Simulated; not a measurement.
# MgI2: a jump into a vacancy on the Mg sites, part 3 of 4

The task, for MgI2: estimate the barrier for vacancy migration on the Mg sites.

DFT PBE+D3(BJ), scalar-relativistic, plane waves, PAW.

## (6) Relaxing the state after the jump

Input file input.yaml:

```yaml
crystal:
  lattice:
    - [0.0, 7.1432444434, 6.8341755616]
    - [0.0, -7.1432444434, 6.8341755616]
    - [8.2483082046, 0.0, -6.8341755616]
  atoms:
    - { symbol: Mg, position: [0.25, 0.25, 0.5] }
    - { symbol: Mg, position: [0.75, 0.75, 0.5] }
    - { symbol: Mg, position: [0.625, 1.125, 0.75] }
    - { symbol: Mg, position: [0.5, 0.5, 0.0] }
    - { symbol: Mg, position: [0.0, 0.0, 0.0] }
    - { symbol: Mg, position: [0.125, 0.625, 0.75] }
    - { symbol: Mg, position: [0.875, 0.375, 0.25] }
    - { symbol: I, position: [0.9189878779, 0.0856545446, 0.25] }
    - { symbol: I, position: [0.5439878779, 0.2106545446, 0.0] }
    - { symbol: I, position: [0.0439878779, 0.7106545446, 0.0] }
    - { symbol: I, position: [0.6689878779, 0.8356545446, 0.75] }
    - { symbol: I, position: [0.7939878779, 0.4606545446, 0.5] }
    - { symbol: I, position: [0.2939878779, 0.9606545446, 0.5] }
    - { symbol: I, position: [0.4189878779, 0.5856545446, 0.25] }
    - { symbol: I, position: [0.1689878779, 0.3356545446, 0.75] }
    - { symbol: I, position: [0.7060121221, 0.0393454554, 0.5] }
    - { symbol: I, position: [0.3310121221, 0.1643454554, 0.25] }
    - { symbol: I, position: [0.8310121221, 0.6643454554, 0.25] }
    - { symbol: I, position: [0.4560121221, 0.7893454554, 0.0] }
    - { symbol: I, position: [0.5810121221, 0.4143454554, 0.75] }
    - { symbol: I, position: [0.0810121221, 0.9143454554, 0.75] }
    - { symbol: I, position: [0.2060121221, 0.5393454554, 0.5] }
    - { symbol: I, position: [0.9560121221, 0.2893454554, 0.0] }
basis:
  ecutwfc: 420
kpoints:
  mp_grid: { grid: [2, 2, 2] }
hamiltonian:
  xc: pbe
  dispersion: d3bj
scf:
  occupations: { method: gaussian, width: 0.05 }
output:
  forces: true
  stress: true
  eigenvalues: true
relax:
  adjacent_minimum: "off"
  f_tol: 0.02
  max_steps: 50
```

The run is started by

```
$ dft run input.yaml --threads 4 --pin off --max-ram 9216MiB --backend cpu --events-out ev --progress --plain --runs-dir out
```

The program printed (excerpt; [...] marks lines left out):

```text
Warning: output.stress: scf.convergence.dr2_threshold = 1e-7 eV (the SCF's general default) is looser than the 2.3e-9 eV advised for a printed stress (1e-10 eV for each atom of the cell: 23). What an SCF threshold leaves in a stress goes as its square root, and in the free energy as the [...]
Warning: RAYON_NUM_THREADS=4 ignored (pool sized by the plan → 4); use --threads N
[...]
Pseudopotentials: kind: paw
Pseudopotential: Mg, paw, valence charge 10, recommended cutoff 420 eV (normal), Mg.paw
Pseudopotential: I, paw, valence charge 17, recommended cutoff 420 eV (normal), I.paw
[...]
    - { symbol: I, position: [0.704317438506901, 0.03571181153127642, 0.4990035021128043] }
    - { symbol: I, position: [0.3314947542078068, 0.17745967599281448, 0.25] }
    - { symbol: I, position: [0.8317771116628933, 0.6632728660496691, 0.25] }
    - { symbol: I, position: [0.45531393639409656, 0.7867083094184719, 0.0009964978871956102] }
    - { symbol: I, position: [0.5829114365937718, 0.41816824560646826, 0.7533401299900898] }
    - { symbol: I, position: [0.07957130660368206, 0.9148281156163784, 0.7466598700099103] }
    - { symbol: I, position: [0.20657112724321663, 0.5402660018145844, 0.5020837554699104] }
    - { symbol: I, position: [0.9544873717733064, 0.28818224634467415, -0.0020837554699102844] }
```

Wall time 92 s (4 threads of Arm Neoverse V1, shared host); peak memory 3.3 GiB.

Relaxation path:

```
step  energy from step 1 (eV/cell)  largest force component (eV/Å)
   1                        0.0000                          0.2477
   2                       -0.0491                          0.1361
   3                       -0.0608                          0.0370
   4                       -0.0635                          0.0079
```

Step 1 is the start.

## (7) Half-way on the straight line, unrelaxed

Input file input.yaml:

```yaml
crystal:
  lattice:
    - [0.0, 7.1432444434, 6.8341755616]
    - [0.0, -7.1432444434, 6.8341755616]
    - [8.2483082046, 0.0, -6.8341755616]
  atoms:
    - { symbol: Mg, position: [0.2541705718, 0.2483862952, 0.4999998937] }
    - { symbol: Mg, position: [0.7458293219, 0.7516135985, 0.4999998937] }
    - { symbol: Mg, position: [0.5000001546, 1.0000001546, 0.5000003091] }
    - { symbol: Mg, position: [0.4999995397, 0.4999995929, 1.063e-07] }
    - { symbol: Mg, position: [5.666e-07, 5.134e-07, 1.063e-07] }
    - { symbol: Mg, position: [0.1270993504, 0.6270993504, 0.7541987009] }
    - { symbol: Mg, position: [0.872900495, 0.372900495, 0.24580099] }
    - { symbol: I, position: [0.9193254359, 0.0859495524, 0.2516698517] }
    - { symbol: I, position: [0.5440572148, 0.2115127609, -0.0015394344] }
    - { symbol: I, position: [0.0455972825, 0.713053103, 0.0015399596] }
    - { symbol: I, position: [0.6694675159, 0.8288565564, 0.751670065] }
    - { symbol: I, position: [0.7944706052, 0.4607761749, 0.5000001671] }
    - { symbol: I, position: [0.2951833668, 0.9637891637, 0.4999993077] }
    - { symbol: I, position: [0.417796763, 0.5771862958, 0.2483301483] }
    - { symbol: I, position: [0.1676552311, 0.3342792493, 0.748329935] }
    - { symbol: I, position: [0.7048159409, 0.036210144, 0.4999993077] }
    - { symbol: I, position: [0.3305333854, 0.1711438525, 0.2483301483] }
    - { symbol: I, position: [0.8323444158, 0.6657202993, 0.2516698517] }
    - { symbol: I, position: [0.4559426771, 0.7884868566, 0.0015399596] }
    - { symbol: I, position: [0.5822025491, 0.4228135086, 0.751670065] }
    - { symbol: I, position: [0.0806747039, 0.9140506857, 0.748329935] }
    - { symbol: I, position: [0.2055295618, 0.5392239922, 0.5000001671] }
    - { symbol: I, position: [0.9544033509, 0.2869478047, -0.0015394344] }
basis:
  ecutwfc: 420
kpoints:
  mp_grid: { grid: [2, 2, 2] }
hamiltonian:
  xc: pbe
  dispersion: d3bj
scf:
  occupations: { method: gaussian, width: 0.05 }
output:
  forces: true
  stress: true
  eigenvalues: true
  write_density: true
  write_potential: true
  elf: true
  volumetric_format: npy
```

The run is started by

```
$ dft run input.yaml --threads 4 --pin off --max-ram 9216MiB --backend cpu --events-out ev --progress --plain --runs-dir out
```

The program printed:

```text
Warning: the atoms were moved onto the symmetric positions of the space group found under crystal.symmetry.tolerance 1.0e-5 (fractional; no operation is sought that the atoms, as they stand in a round, miss by more than twice it, and no atom is moved by as much as it), and the run uses the moved positions. Before a round's move an operation carried an atom to 1.34e-5 Å from where it should land, the largest such distance. Atom 3 (counting from 0) moved farthest, by 6.72e-6 Å; the longest move in fractions of the cell, of whichever atom, is 0.08 of the tolerance, in 1 round. To run the atoms as typed, lower crystal.symmetry.tolerance until the operations that they miss are no longer found, or set crystal.symmetry.detect: false (a key that needs symmetry detection or time reversal refuses this as the deck is read). The positions used, in the order of the run's atom list: position: [0.25417062495000003, 0.24838634835, 0.5]; position: [0.7458293750499999, 0.7516136516499999, 0.5]; position: [0.5, 1.0, 0.5]; position: [0.5, 0.5, -3.3052879963087905e-17]; position: [-2.2906047294802027e-17, 1.207583109164934e-17, -3.3052879963087905e-17]; position: [0.12709942772499996, 0.6270994277249999, 0.75419885545]; position: [0.872900572275, 0.372900572275, 0.24580114455000002]; position: [0.919325366, 0.08594943334999999, 0.25166995835]; position: [0.5440572688249999, 0.21151295215000002, -0.0015396969999999757]; position: [0.045596965825000016, 0.71305264915, 0.001539697000000011]; position: [0.669467065275, 0.82885635195, 0.75166995835]; position: [0.7944705217, 0.46077609135, 0.5]; position: [0.29518371295, 0.96378950985, 0.5]; position: [0.417797106925, 0.5771863936, 0.24833004165]; position: [0.16765540765, 0.334279475, 0.7483300416499999]; position: [0.70481628705, 0.03621049014999999, 0.5]; position: [0.330532934725, 0.17114364804999999, 0.24833004165]; position: [0.8323445923499999, 0.665720525, 0.25166995835]; position: [0.455942731175, 0.7884870478499999, 0.001539697000000011]; position: [0.582202893075, 0.4228136064, 0.75166995835]; position: [0.08067463399999998, 0.91405056665, 0.7483300416499999]; position: [0.2055294783, 0.5392239086499999, 0.5]; position: [0.9544030341749999, 0.28694735085, -0.0015396969999999757];
Warning: RAYON_NUM_THREADS=4 ignored (pool sized by the plan → 4); use --threads N
[... 9 set-up lines as earlier in the session ...]
Crystal: 23 atoms, lattice volume = 805.335 Å³
Basis set: ecut = 420 eV, 15719 PW (Γ), exchange–correlation on 144×144×144 points (8 copies of the dense FFT grid, shifted against one another)
Bands: 206, of which v1, the nominal top of the filled ones, is band 171 counted from 1 (170 counted from 0)
[... 2 set-up lines as earlier in the session ...]
k-points: 6 of 8
[... 8 set-up lines as earlier in the session ...]
SCF iter   1: F=—  HF=-133694.925072 eV  |F-HF|=—  |Δ(HF+E_count)|=         —  Δρ=2.78e-3  dr2=2.11e-1  ethr=1.77e-3  ⟨swp⟩=7.8  Hψ=5263  notcnv=0  defer=126
preconditioner: auto → LDOS  [metal: Δε(μ)=0.021 eV  Ē_g=10.006 eV  σ=0.050 eV  W_gap=0.23  n_scr=174 (ndim 8)  ℏωp=14.7 eV  f_vac=0.084  D(μ)=24.42/eV (n_scr^D=166)  β→1.0]
SCF iter   2: F=—  HF=-133694.896421 eV  |F-HF|=—  |Δ(HF+E_count)|=   2.87e-2  Δρ=1.59e-3  dr2=7.69e-2  ethr=6.18e-5  ⟨swp⟩=2.2  Hψ=2459  notcnv=0  defer=158
SCF iter   3: F=—  HF=-133694.889826 eV  |F-HF|=—  |Δ(HF+E_count)|=   6.60e-3  Δρ=1.54e-3  dr2=4.24e-2  ethr=2.25e-5  ⟨swp⟩=2.0  Hψ=2114  notcnv=0  defer=158
SCF iter   4: F=—  HF=-133694.880767 eV  |F-HF|=—  |Δ(HF+E_count)|=   9.06e-3  Δρ=6.48e-4  dr2=1.17e-2  ethr=1.24e-5  ⟨swp⟩=2.7  Hψ=2118  notcnv=0  defer=158
SCF iter   5: F=—  HF=-133694.879117 eV  |F-HF|=—  |Δ(HF+E_count)|=   1.65e-3  Δρ=3.43e-4  dr2=3.92e-3  ethr=3.43e-6  ⟨swp⟩=2.0  Hψ=2057  notcnv=0  defer=158
SCF iter   6: F=—  HF=-133694.878554 eV  |F-HF|=—  |Δ(HF+E_count)|=   5.62e-4  Δρ=2.05e-4  dr2=1.06e-3  ethr=1.15e-6  ⟨swp⟩=2.0  Hψ=1344  notcnv=0  defer=158
SCF iter   7: F=—  HF=-133694.878384 eV  |F-HF|=—  |Δ(HF+E_count)|=   1.71e-4  Δρ=9.96e-5  dr2=2.61e-4  ethr=3.10e-7  ⟨swp⟩=2.0  Hψ=1941  notcnv=0  defer=158
SCF iter   8: F=—  HF=-133694.878348 eV  |F-HF|=—  |Δ(HF+E_count)|=   3.60e-5  Δρ=4.26e-5  dr2=4.98e-5  ethr=7.65e-8  ⟨swp⟩=2.0  Hψ=1894  notcnv=0  defer=158
SCF iter   9: F=—  HF=-133694.878208 eV  |F-HF|=—  |Δ(HF+E_count)|=   1.40e-4  Δρ=2.47e-5  dr2=1.28e-5  ethr=1.46e-8  ⟨swp⟩=2.0  Hψ=2051  notcnv=0  defer=158
SCF iter  10: F=—  HF=-133694.878205 eV  |F-HF|=—  |Δ(HF+E_count)|=   3.03e-6  Δρ=9.61e-6  dr2=2.32e-6  ethr=3.74e-9  ⟨swp⟩=2.0  Hψ=2063  notcnv=0  defer=158
SCF iter  11: F=—  HF=-133694.878204 eV  |F-HF|=—  |Δ(HF+E_count)|=   2.30e-7  Δρ=3.71e-6  dr2=4.51e-7  ethr=6.80e-10  ⟨swp⟩=2.0  Hψ=1357  notcnv=0  defer=158
SCF iter  12: F=—  HF=-133694.878204 eV  |F-HF|=—  |Δ(HF+E_count)|=   5.10e-8  Δρ=2.29e-6  dr2=1.17e-7  ethr=1.32e-10  ⟨swp⟩=2.0  Hψ=1776  notcnv=0  defer=158
SCF iter  13: F=-133694.878204 eV  HF=-133694.878204 eV  |F-HF|=1.18e-8  |Δ(HF+E_count)|=   2.79e-8  Δρ=9.07e-7  dr2=1.61e-8  ethr=2.92e-11  ⟨swp⟩=20.0  Hψ=10909  notcnv=0
SCF 1 converged in 13 iterations: F = -133694.878204 eV  dr2 = 1.61e-8
SCF converged after 13 iterations
Free energy (F): -133694.878204 eV
Harris-Foulkes:  -133694.878204 eV  (|F-HF|=1.18e-8)
Internal energy: -133694.850258 eV  (E = F + TS)
E sigma→0 (E₀):  -133694.864231 eV
Entropy (-TS):   -0.027946 eV (-1.215 meV/atom)
Fermi energy:    4.861352 eV
--- Per-component energies (eV) ---
  E_band       = -8684.613367
  E_kinetic    = 3562.799889
  E_local      = -45084.707249  (includes V_loc(G=0)·N_el)
  E_nonlocal   = -781.335244
  E_hartree    = 21403.022842
  E_xc         = -2254.934440
  E_vxc        = -2323.187155  (∫ρ·V_xc dr)
  E_paw        = -79108.890516  (= ΣΔE_a)
  E_vpaw       = -6864.228482  (= ΣTr[D̂ρ^β])
  E_aug_tail   = -0.000238  (compensation charges beyond the density's cutoff)
  E_ewald      = -31423.734400
  E_disp       = -7.070902  (pairwise vdW)
  E_smearing   = -0.027946  (= −TS)
  E_closure    = 0.000000  (closes the sum)
  Σ components = -133694.878204   (vs F -133694.878204, Δ=0.00e0)
--- Forces (eV/Å), atoms counted from 1 ---
  atom   1  Mg     0.00000000    -0.32687996     0.23025325
  atom   2  Mg     0.00000000     0.32687996    -0.23025325
  atom   3  Mg     0.00000000     0.00000000     0.00000000
  atom   4  Mg     0.00000000     0.00000000     0.00000000
  atom   5  Mg     0.00000000     0.00000000     0.00000000
  atom   6  Mg     0.09641942     0.00000000     0.00000000
  atom   7  Mg    -0.09641942     0.00000000     0.00000000
  atom   8  I      0.04610089     0.03765360    -0.00381089
  atom   9  I      0.08325482     0.00424355     0.07421703
  atom  10  I     -0.08325482     0.00424355     0.07421703
  atom  11  I     -0.05454765    -0.03023695     0.10073843
  atom  12  I      0.00000000     0.01465133    -0.00114953
  atom  13  I      0.00000000    -6.64876692    -9.55568694
  atom  14  I      0.05454765    -0.03023695     0.10073843
  atom  15  I     -0.04610089     0.03765360    -0.00381089
  atom  16  I      0.00000000     6.64876692     9.55568694
  atom  17  I      0.05454765     0.03023695    -0.10073843
  atom  18  I      0.04610089    -0.03765360     0.00381089
  atom  19  I     -0.08325482    -0.00424355    -0.07421703
  atom  20  I     -0.05454765     0.03023695    -0.10073843
  atom  21  I     -0.04610089    -0.03765360     0.00381089
  atom  22  I      0.00000000    -0.01465133     0.00114953
  atom  23  I      0.08325482    -0.00424355    -0.07421703
  max |Σ_I F_I| component: 1.73e-15 eV/Å
--- Stress (GPa, compression-positive) ---
       -0.677984       0.000000       0.000000
        0.000000       2.889862       4.353995
        0.000000       4.353988       5.690565
  P = ⅓ Tr σ = 2.6341 GPa (26.341 kbar)
--- Band table (eV; the first three rows and the last of 6) ---
  k-point 0: bands = ["-70.5873", "-70.5299", "-70.5299", "-70.3727", "-70.3727", "-70.3158", "-70.3158", "-39.6722", "-39.5153", "-39.4529", "-39.4458", "-39.4002", "-39.3929", "-39.3295", "-39.3294", "-39.3294", "-39.3267", "-38.9868", "-38.9868", "-38.9868", "-38.9867", "-38.9695", "-38.9691", "-38.9690", "-38.9689", "-38.9609", "-38.9608", "-38.9567", "-38.9566", "-38.9566", "-38.9565", "-38.9556", "-38.9555", "-38.9552", "-38.9552", "-38.9483", "-38.9483", "-38.9483", "-38.9483", "-38.9454", "-38.9453", "-38.9453", "-38.9452", "-38.9417", "-38.9416", "-38.9416", "-38.9415", "-38.8035", "-38.8034", "-38.8034", "-38.8033", "-38.8008", "-38.8008", "-38.8004", "-38.8004", "-38.7781", "-38.7780", "-38.7780", "-38.7779", "-38.7699", "-38.7698", "-38.7698", "-38.7697", "-38.7648", "-38.7648", "-38.7644", "-38.7643", "-38.7377", "-38.7377", "-38.7375", "-38.7375", "-38.7365", "-38.7365", "-38.7364", "-38.7364", "-38.7334", "-38.7333", "-38.7332", "-38.7331", "-38.7210", "-38.7210", "-38.7209", "-38.7209", "-38.7206", "-38.7206", "-38.7206", "-38.7205", "-37.4217", "-37.2940", "-37.2939", "-37.2778", "-37.2778", "-37.2775", "-37.2775", "-37.2385", "-37.2284", "-37.1308", "-37.1307", "-37.1242", "-37.1238", "-37.1229", "-37.1228", "-37.0780", "-37.0780", "-37.0678", "-37.0678", "-37.0612", "-37.0612", "-7.7295", "-7.3233", "-7.1144", "-6.7093", "-6.6567", "-6.6528", "-6.5978", "-6.5937", "-6.4801", "-6.3975", "-6.3826", "-6.3598", "-6.2946", "-6.2227", "-6.2026", "-6.1805", "1.1064", "1.1275", "1.3282", "1.5101", "1.5694", "1.6088", "1.7504", "1.9779", "2.1365", "2.2152", "2.2218", "2.2954", "2.3384", "2.4494", "2.4682", "2.6566", "2.7135", "2.7530", "2.8969", "3.1527", "3.2478", "3.3634", "3.4045", "3.4172", "3.4763", "3.5085", "3.5762", "3.6146", "3.7031", "3.7853", "3.8549", "3.8993", "4.0102", "4.0384", "4.1000", "4.1061", "4.1282", "4.1611", "4.2293", "4.2741", "4.2979", "4.3631", "4.5130", "4.6264", "4.6871", "4.9011", "4.9368", "4.9951", "8.4981", "8.8408", "8.9779", "9.0538", "9.1425", "9.3187", "9.4709", "10.0168", "10.0499", "10.3484", "10.3563", "10.4656", "10.5934", "10.8393", "10.8900", "11.0504", "11.2754", "11.3748", "11.5307", "11.6713", "11.6944", "11.6962", "11.7102", "11.8329", "11.8343", "11.9258", "11.9640", "11.9684", "11.9772", "11.9778", "12.1028", "12.2313", "12.2542", "12.3456"]
[... 3 lines left out ...]
```

Run time: 36 s. Hardware: 4 threads of Arm Neoverse V1, shared host; peak memory 3.2 GiB.

Density in a lattice plane of the grid's cell (edges 9.89 and 9.89 Å, at 0.500 of the third edge), which holds Mg and I.

Values in e/Å³, 12 rows by 12 columns:
```
 0.01  0.02  0.25  3.47  3.86  0.42  0.22  0.18  0.43  0.37  0.08  0.02
 0.04  0.02  0.06  0.23  0.23  0.07  0.04  0.05  0.10  0.35  0.07  0.06
 0.04  0.02  0.02  0.03  0.02  0.02  0.04  0.07  0.41 26.97  0.20  0.06
 0.02  0.06  0.25  0.27  0.07  0.02  0.04  0.06  0.08  0.26  0.08  0.04
 0.05  0.30  4.28  4.05  0.27  0.02  0.02  0.02  0.09  0.35  0.37  0.11
 0.08  0.36  5.82  4.15  0.25  0.02  0.01  0.02  0.25  4.15  5.82  0.36
 0.05  0.11  0.37  0.35  0.09  0.02  0.02  0.02  0.27  4.05  4.28  0.30
 0.02  0.04  0.08  0.26  0.08  0.06  0.04  0.02  0.07  0.27  0.25  0.06
 0.04  0.06  0.20 26.97  0.41  0.07  0.04  0.02  0.02  0.03  0.02  0.02
 0.04  0.06  0.07  0.35  0.10  0.05  0.04  0.07  0.23  0.23  0.06  0.02
 0.01  0.02  0.08  0.37  0.43  0.18  0.22  0.42  3.86  3.47  0.25  0.02
 0.01  0.02  0.25  4.54  6.69  0.68 31.42  0.68  6.69  4.54  0.25  0.02
```
Columns run along the first of these edges and rows up along the second, over one cell in 12 and 12 even steps from the bottom left corner. Atoms in the plane (fractional): Mg at (0.25, 0.25), Mg at (0.75, 0.75), Mg at (0.50, 0.00), I at (0.79, 0.46), I at (0.30, 0.96), I at (0.70, 0.04), I at (0.21, 0.54).

ELF in the same plane.

Values, 12 rows by 12 columns:
```
0.01 0.03 0.78 0.51 0.46 0.67 0.10 0.40 0.73 0.78 0.31 0.02
0.04 0.01 0.36 0.75 0.70 0.31 0.04 0.09 0.11 0.11 0.05 0.09
0.04 0.01 0.03 0.04 0.02 0.01 0.05 0.12 0.13 0.22 0.07 0.10
0.02 0.25 0.73 0.78 0.45 0.01 0.04 0.09 0.04 0.08 0.12 0.05
0.06 0.70 0.44 0.48 0.78 0.04 0.01 0.02 0.33 0.80 0.73 0.40
0.11 0.70 0.35 0.44 0.74 0.05 0.00 0.05 0.74 0.44 0.35 0.70
0.06 0.40 0.73 0.80 0.33 0.02 0.01 0.04 0.78 0.48 0.44 0.70
0.02 0.05 0.12 0.08 0.04 0.09 0.04 0.01 0.45 0.78 0.73 0.25
0.04 0.10 0.07 0.22 0.13 0.12 0.05 0.01 0.02 0.04 0.03 0.01
0.04 0.09 0.05 0.11 0.11 0.09 0.04 0.31 0.70 0.75 0.36 0.01
0.01 0.02 0.31 0.78 0.73 0.40 0.10 0.67 0.46 0.51 0.78 0.03
0.00 0.05 0.75 0.43 0.33 0.31 0.18 0.31 0.33 0.43 0.75 0.05
```
Columns run along the first of these edges and rows up along the second, over one cell in 12 and 12 even steps from the bottom left corner. Atoms in the plane (fractional): Mg at (0.25, 0.25), Mg at (0.75, 0.75), Mg at (0.50, 0.00), I at (0.79, 0.46), I at (0.30, 0.96), I at (0.70, 0.04), I at (0.21, 0.54).

Both are smooth fields of the valence electrons: close to the nuclei they are not physical.

Outside the cores ELF peaks at 0.83 on the I–Mg line, 1.4 Å from I; 0.82 between the atoms, 1.4 Å from I; 0.81 beside I, off the lines to its neighbours, 1.3 Å from I.

(Part 3 of 4 ends here.)
